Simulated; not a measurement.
# AsH (triplet): from Hartree-Fock to the top rungs at distance As1–H2 = 1.682 Å, cc-pVTZ

How much of the correlation energy of AsH (triplet) does each wave-function method recover here?

Program: an electronic-structure code, Gaussian basis. Level of theory: cc-pVTZ, core rule «outside noble gas», up to 14 orbitals frozen. These are calculated values, not measurements.

Plan: UHF; CCSD(T) on ROHF; CCSD(T) on UHF; BCCD(T) on ROHF; CISD as a restricted active space (open shells left free, so some higher excitations enter); CCSDT(Q) on ROHF; CCSDT(Q) on UHF; CCSDTQ on ROHF; CASSCF and MRCISD+Q, 4 electrons in 4 orbitals; CASSCF and NEVPT2, 4 electrons in 4 orbitals; CASSCF and MRCISD+Q, 6 electrons in 5 orbitals; CASSCF and NEVPT2, 6 electrons in 5 orbitals; Full CI.

2 further runs of the same task are left out: 1 for a known fault of the program, 1 that didn't finish. Runs told in other sessions of the task aren't counted.

**1. The geometry**

The geometry derives from a PBE0/def2-TZVP stationary point (not a proven minimum). One bond is set to the value named and the two fragments are kept rigid. No spin-orbit coupling is included. The filled d shell of As may be among the frozen orbitals whatever the setting's name suggests.

2 atoms, charge 0, spin multiplicity 3.

Atoms are counted from 1 here; the program's logs count them from 0.

Bond lengths: As1–H2 1.682 Å.

In the tables R marks a restricted open-shell determinant and U an unrestricted one; 'pair' is the active space of 4 electrons in 4 orbitals; 'valence' is the active space of 6 electrons in 5 orbitals; energies count from the table's Hartree-Fock row.

**2. UHF**

The input, in.yaml:

```yaml
crystal:
  periodic: [false, false, false]
  atoms:
    - {symbol: As, position_ang: [0.000000, 0.000000, 0.000000]}
    - {symbol: H, position_ang: [0.000000, 0.000000, 1.682000]}
basis:
  gaussian: {orbitals: cc-pVTZ}
magnetization: {spin_polarized: true, initial_magnetization: 2}
hamiltonian: {xc: hf}
output: {orbitals: {seedname: orbitals}}
```

Launch:

```console
> dft run in.yaml --threads 1 --pin off --events-out ev --progress --plain --max-ram 4096MiB --backend cpu
```

Log:

```text
Functional definition: HF
  name "HF"
  cite "Fock, Z. Phys. 61, 126 (1930) doi:10.1007/BF01340294"
  parent pbe
  exchange = exact_x
  correlation = 0
361 factors; integrals over basis functions are off by at most 1.0e-3 eV
mean field evaluation 1: about -60811.6400 eV, gradient 5.1e0 eV
mean field evaluation 2: about -60811.6405 eV, gradient 5.1e0 eV
mean field evaluation 4: about -60811.9890 eV, gradient 5.7e-1 eV
mean field evaluation 8: about -60811.9932 eV, gradient 1.4e-3 eV
mean field -60811.99319201 eV, -2234.7995299570 hartree, gradient 9.2e-6 eV, S^2 2.021349; 0 other end points of the search recorded, 0 dependent functions left out
reference -60811.99319201 eV, -2234.7995299570 hartree; 18, 16 occupied and 39, 41 virtual orbitals, 361 factors
Total energy: -60811.99319201 eV, -2234.7995299570 hartree
```

Run time: 0.39 s. Hardware: 1 thread of AMD EPYC 7R13, shared host.

From the report: ⟨S²⟩ of the determinant 2.021 (pure triplet: 2.00).

**3. CCSD(T) on ROHF**

The input, in.yaml:

```yaml
crystal:
  periodic: [false, false, false]
  atoms:
    - {symbol: As, position_ang: [0.000000, 0.000000, 0.000000]}
    - {symbol: H, position_ang: [0.000000, 0.000000, 1.682000]}
basis:
  gaussian: {orbitals: cc-pVTZ}
magnetization: {spin_polarized: false, initial_magnetization: 2}
correlation: {method: ccsd_t, electrons: outside_noble_gas}
output: {forces: true}
```

The command is unchanged.

Log, cut to the lines that bear on the results:

```text
Functional definition: HF
  name "HF"
  cite "Fock, Z. Phys. 61, 126 (1930) doi:10.1007/BF01340294"
  parent pbe
[...]
361 factors; integrals over basis functions are off by at most 1.0e-3 eV
[...]
mean field -60811.82766661 eV, -2234.7934470108 hartree, gradient 2.9e-6 eV, S^2 2.000000; 0 other end points of the search recorded, 0 dependent functions left out
14 core orbitals not correlated: weight in the atoms' cores, before any rotation towards them, 1.000 or more for the frozen orbitals, at most 0.000 for the correlated occupied ones
reference -60811.82766661 eV, -2234.7934470108 hartree; 4, 2 occupied and 39, 41 virtual orbitals, 361 factors
second order -2.72541199 eV of doubles, -0.08533009 eV of singles
cycle   1  -3.22222212 eV  change   -4.1e-1 eV  update   5.0e-2
[...]
cycle  11  -3.37377364 eV  change    5.0e-7 eV  update   1.4e-6
perturbative correction -0.11133269 eV, -0.0040914008 hartree
[...]
Total energy: -60815.31277294 eV, -2234.9215223060 hartree
Atom 0 at     0.000000     0.000000     0.000000 Å, force     0.000000    -0.000000     1.767246 eV/Å
Atom 1 at     0.000000     0.000000     1.682000 Å, force    -0.000000     0.000000    -1.767246 eV/Å
Dipole moment:     0.000000     0.000000    -0.000963 e Å
```

Wall time 2 s (1 thread of AMD EPYC 7R13, shared host).

From the report: correlation -3.4851 eV; T1 0.021; largest double amplitude 0.08.

**4. CCSD(T) on UHF**

Edit in.yaml of step 3 so:

```diff
@@ -7,3 +7,3 @@
   gaussian: {orbitals: cc-pVTZ}
-magnetization: {spin_polarized: false, initial_magnetization: 2}
+magnetization: {spin_polarized: true, initial_magnetization: 2}
 correlation: {method: ccsd_t, electrons: outside_noble_gas}
```

The command is unchanged.

Log, cut to the lines that bear on the results:

```text
Functional definition: HF
  name "HF"
  cite "Fock, Z. Phys. 61, 126 (1930) doi:10.1007/BF01340294"
  parent pbe
[...]
361 factors; integrals over basis functions are off by at most 1.0e-3 eV
[...]
mean field -60811.99319201 eV, -2234.7995299570 hartree, gradient 3.5e-6 eV, S^2 2.021349; 0 other end points of the search recorded, 0 dependent functions left out
14 core orbitals not correlated: weight in the atoms' cores, before any rotation towards them, 1.000 or more for the frozen orbitals, at most 0.000 for the correlated occupied ones
reference -60811.99319201 eV, -2234.7995299570 hartree; 4, 2 occupied and 39, 41 virtual orbitals, 361 factors
second order -2.63248008 eV of doubles, -0.00000000 eV of singles
cycle   1  -3.04874138 eV  change   -4.2e-1 eV  update   5.3e-2
[...]
cycle  11  -3.22251883 eV  change   -1.8e-7 eV  update   1.5e-6
perturbative correction -0.10683585 eV, -0.0039261452 hartree
[...]
Total energy: -60815.32254670 eV, -2234.9218814850 hartree
Atom 0 at     0.000000     0.000000     0.000000 Å, force    -0.000000    -0.000000     1.765545 eV/Å
Atom 1 at     0.000000     0.000000     1.682000 Å, force     0.000000     0.000000    -1.765545 eV/Å
Dipole moment:     0.000000     0.000000    -0.000901 e Å
```

Run time: 1.8 s. Hardware: 1 thread of AMD EPYC 7R13, shared host.

From the report: ⟨S²⟩ of the determinant 2.021 (pure triplet: 2.00); correlation -3.3294 eV; T1 0.015; largest double amplitude 0.08.

**5. BCCD(T) on ROHF**

The input, in.yaml:

```yaml
crystal:
  periodic: [false, false, false]
  atoms:
    - {symbol: As, position_ang: [0.000000, 0.000000, 0.000000]}
    - {symbol: H, position_ang: [0.000000, 0.000000, 1.682000]}
basis:
  gaussian: {orbitals: cc-pVTZ}
magnetization: {spin_polarized: false, initial_magnetization: 2}
correlation: {method: bccd_t, electrons: outside_noble_gas}
```

Same command.

Log, cut to the lines that bear on the results:

```text
Functional definition: HF
  name "HF"
  cite "Fock, Z. Phys. 61, 126 (1930) doi:10.1007/BF01340294"
  parent pbe
[...]
361 factors; integrals over basis functions are off by at most 1.0e-3 eV
[...]
mean field -60811.82766661 eV, -2234.7934470108 hartree, gradient 2.9e-6 eV, S^2 2.000000; 0 other end points of the search recorded, 0 dependent functions left out
14 core orbitals not correlated: weight in the atoms' cores, before any rotation towards them, 1.000 or more for the frozen orbitals, at most 0.000 for the correlated occupied ones
reference -60811.82766661 eV, -2234.7934470108 hartree; 4, 2 occupied and 39, 41 virtual orbitals, 361 factors
second order -2.72541199 eV of doubles, -0.08533009 eV of singles
cycle   1  -3.23266402 eV  change   -4.2e-1 eV  update   5.0e-2
[...]
cycle   9  -3.37447495 eV  change    4.4e-6 eV  update   6.0e-6
perturbative correction -0.11077442 eV, -0.0040708847 hartree
Total energy: -60815.31291598 eV, -2234.9215275625 hartree
```

Wall time 1.1 s (1 thread of AMD EPYC 7R13, shared host).

From the report: correlation -3.4852 eV; largest double amplitude 0.08.

**6. CISD as a restricted active space (open shells left free, so some higher excitations enter)**

Edit in.yaml of step 5 so:

```diff
@@ -8,2 +8,2 @@
 magnetization: {spin_polarized: false, initial_magnetization: 2}
-correlation: {method: bccd_t, electrons: outside_noble_gas}
+correlation: {active_space: {ras: {orbitals: [2, 2, 39], electrons: 6, max_holes: 2, max_particles: 2}, fixed_orbitals: true}}
```

The command is unchanged.

Log:

```text
Functional definition: HF
  name "HF"
  cite "Fock, Z. Phys. 61, 126 (1930) doi:10.1007/BF01340294"
  parent pbe
  exchange = exact_x
  correlation = 0
361 factors; integrals over basis functions are off by at most 1.0e-3 eV
mean field evaluation 1: about -60811.5443 eV, gradient 5.4e0 eV
mean field evaluation 2: about -60811.5439 eV, gradient 5.4e0 eV
mean field evaluation 4: about -60811.8252 eV, gradient 9.0e-1 eV
mean field evaluation 8: about -60811.8277 eV, gradient 3.5e-4 eV
mean field -60811.82766661 eV, -2234.7934470108 hartree, gradient 2.9e-6 eV, S^2 2.000000; 0 other end points of the search recorded, 0 dependent functions left out
reference -60811.82766661 eV, -2234.7934470108 hartree; 18, 16 occupied and 39, 41 virtual orbitals, 361 factors
state -60815.11942270 eV, -2234.9144168157 hartree
Total energy: -60815.11942270 eV, -2234.9144168157 hartree
```

Run time: 0.87 s. Hardware: 1 thread of AMD EPYC 7R13, shared host.

From the report: 15,506 determinants.

**7. CCSDT(Q) on ROHF**

Edit in.yaml of step 6 so:

```diff
@@ -8,2 +8,2 @@
 magnetization: {spin_polarized: false, initial_magnetization: 2}
-correlation: {active_space: {ras: {orbitals: [2, 2, 39], electrons: 6, max_holes: 2, max_particles: 2}, fixed_orbitals: true}}
+correlation: {method: ccsdt_q, electrons: outside_noble_gas}
```

Launched as before.

Log, cut to the lines that bear on the results:

```text
Functional definition: HF
  name "HF"
  cite "Fock, Z. Phys. 61, 126 (1930) doi:10.1007/BF01340294"
  parent pbe
[...]
596 factors; integrals over basis functions are off by at most 2.2e-7 eV
[...]
mean field -60811.82767063 eV, -2234.7934471585 hartree, gradient 2.1e-6 eV, S^2 2.000000; 0 other end points of the search recorded, 0 dependent functions left out
14 core orbitals not correlated: weight in the atoms' cores, before any rotation towards them, 1.000 or more for the frozen orbitals, at most 0.000 for the correlated occupied ones
reference -60811.82767063 eV, -2234.7934471585 hartree; 4, 2 occupied and 39, 41 virtual orbitals, 596 factors
second order -2.72542620 eV of doubles, -0.08533020 eV of singles
cycle   1  -3.22221744 eV  change   -4.1e-1 eV  update   5.7e-2
[...]
cycle  15  -3.50603681 eV  change    1.5e-7 eV  update   9.6e-8
perturbative correction -0.00310348 eV, -0.0001140509 hartree
Total energy: -60815.33681092 eV, -2234.9224056856 hartree
```

Run time: 12 s. Hardware: 1 thread of AMD EPYC 7R13, shared host; peak memory 0.3 GiB.

From the report: correlation -3.5091 eV; T1 0.021; largest double amplitude 0.09.

**8. CCSDT(Q) on UHF**

Edit in.yaml of step 7 so:

```diff
@@ -7,3 +7,3 @@
   gaussian: {orbitals: cc-pVTZ}
-magnetization: {spin_polarized: false, initial_magnetization: 2}
+magnetization: {spin_polarized: true, initial_magnetization: 2}
 correlation: {method: ccsdt_q, electrons: outside_noble_gas}
```

Same command.

Log, cut to the lines that bear on the results:

```text
Functional definition: HF
  name "HF"
  cite "Fock, Z. Phys. 61, 126 (1930) doi:10.1007/BF01340294"
  parent pbe
[...]
596 factors; integrals over basis functions are off by at most 2.2e-7 eV
[...]
mean field -60811.99319623 eV, -2234.7995301118 hartree, gradient 4.3e-6 eV, S^2 2.021349; 0 other end points of the search recorded, 0 dependent functions left out
14 core orbitals not correlated: weight in the atoms' cores, before any rotation towards them, 1.000 or more for the frozen orbitals, at most 0.000 for the correlated occupied ones
reference -60811.99319623 eV, -2234.7995301118 hartree; 4, 2 occupied and 39, 41 virtual orbitals, 596 factors
second order -2.63249309 eV of doubles, -0.00000000 eV of singles
cycle   1  -3.04873642 eV  change   -4.2e-1 eV  update   6.0e-2
[...]
cycle  15  -3.35058736 eV  change    1.1e-7 eV  update   9.7e-8
perturbative correction -0.00287550 eV, -0.0001056728 hartree
Total energy: -60815.34665909 eV, -2234.9227675991 hartree
```

It took 10 s on 1 thread of AMD EPYC 7R13, shared host; peak memory 0.27 GiB.

From the report: ⟨S²⟩ of the determinant 2.021 (pure triplet: 2.00); correlation -3.3535 eV; T1 0.015; largest double amplitude 0.09.

**9. CCSDTQ on ROHF**

The input, in.yaml:

```yaml
crystal:
  periodic: [false, false, false]
  atoms:
    - {symbol: As, position_ang: [0.000000, 0.000000, 0.000000]}
    - {symbol: H, position_ang: [0.000000, 0.000000, 1.682000]}
basis:
  gaussian: {orbitals: cc-pVTZ}
magnetization: {spin_polarized: false, initial_magnetization: 2}
correlation: {method: ccsdtq, electrons: outside_noble_gas}
```

Launch:

```console
> dft run in.yaml --threads 2 --pin off --events-out ev --progress --plain --max-ram 24576MiB --backend cuda --devices 0, --max-vram 18GiB
```

Log, cut to the lines that bear on the results:

```text
Functional definition: HF
  name "HF"
  cite "Fock, Z. Phys. 61, 126 (1930) doi:10.1007/BF01340294"
  parent pbe
[...]
596 factors; integrals over basis functions are off by at most 2.2e-7 eV
[...]
mean field -60811.82767063 eV, -2234.7934471585 hartree, gradient 2.1e-6 eV, S^2 2.000000; 0 other end points of the search recorded, 0 dependent functions left out
14 core orbitals not correlated: weight in the atoms' cores, before any rotation towards them, 1.000 or more for the frozen orbitals, at most 0.000 for the correlated occupied ones
reference -60811.82767063 eV, -2234.7934471585 hartree; 4, 2 occupied and 39, 41 virtual orbitals, 596 factors
second order -2.72542620 eV of doubles, -0.08533020 eV of singles
cycle   1  -3.22221857 eV  change   -4.1e-1 eV  update   5.8e-2
[...]
cycle  15  -3.50966248 eV  change    3.8e-7 eV  update   2.4e-7
Total energy: -60815.33733312 eV, -2234.9224248759 hartree
```

It took 12 s on 1 × H100 (card shared with other runs) with 2 threads of AMD EPYC 7R13, shared host; peak host memory 0.83 GiB.

From the report: correlation -3.5097 eV; T1 0.021; largest double amplitude 0.09.

[end of part 1 of 2]
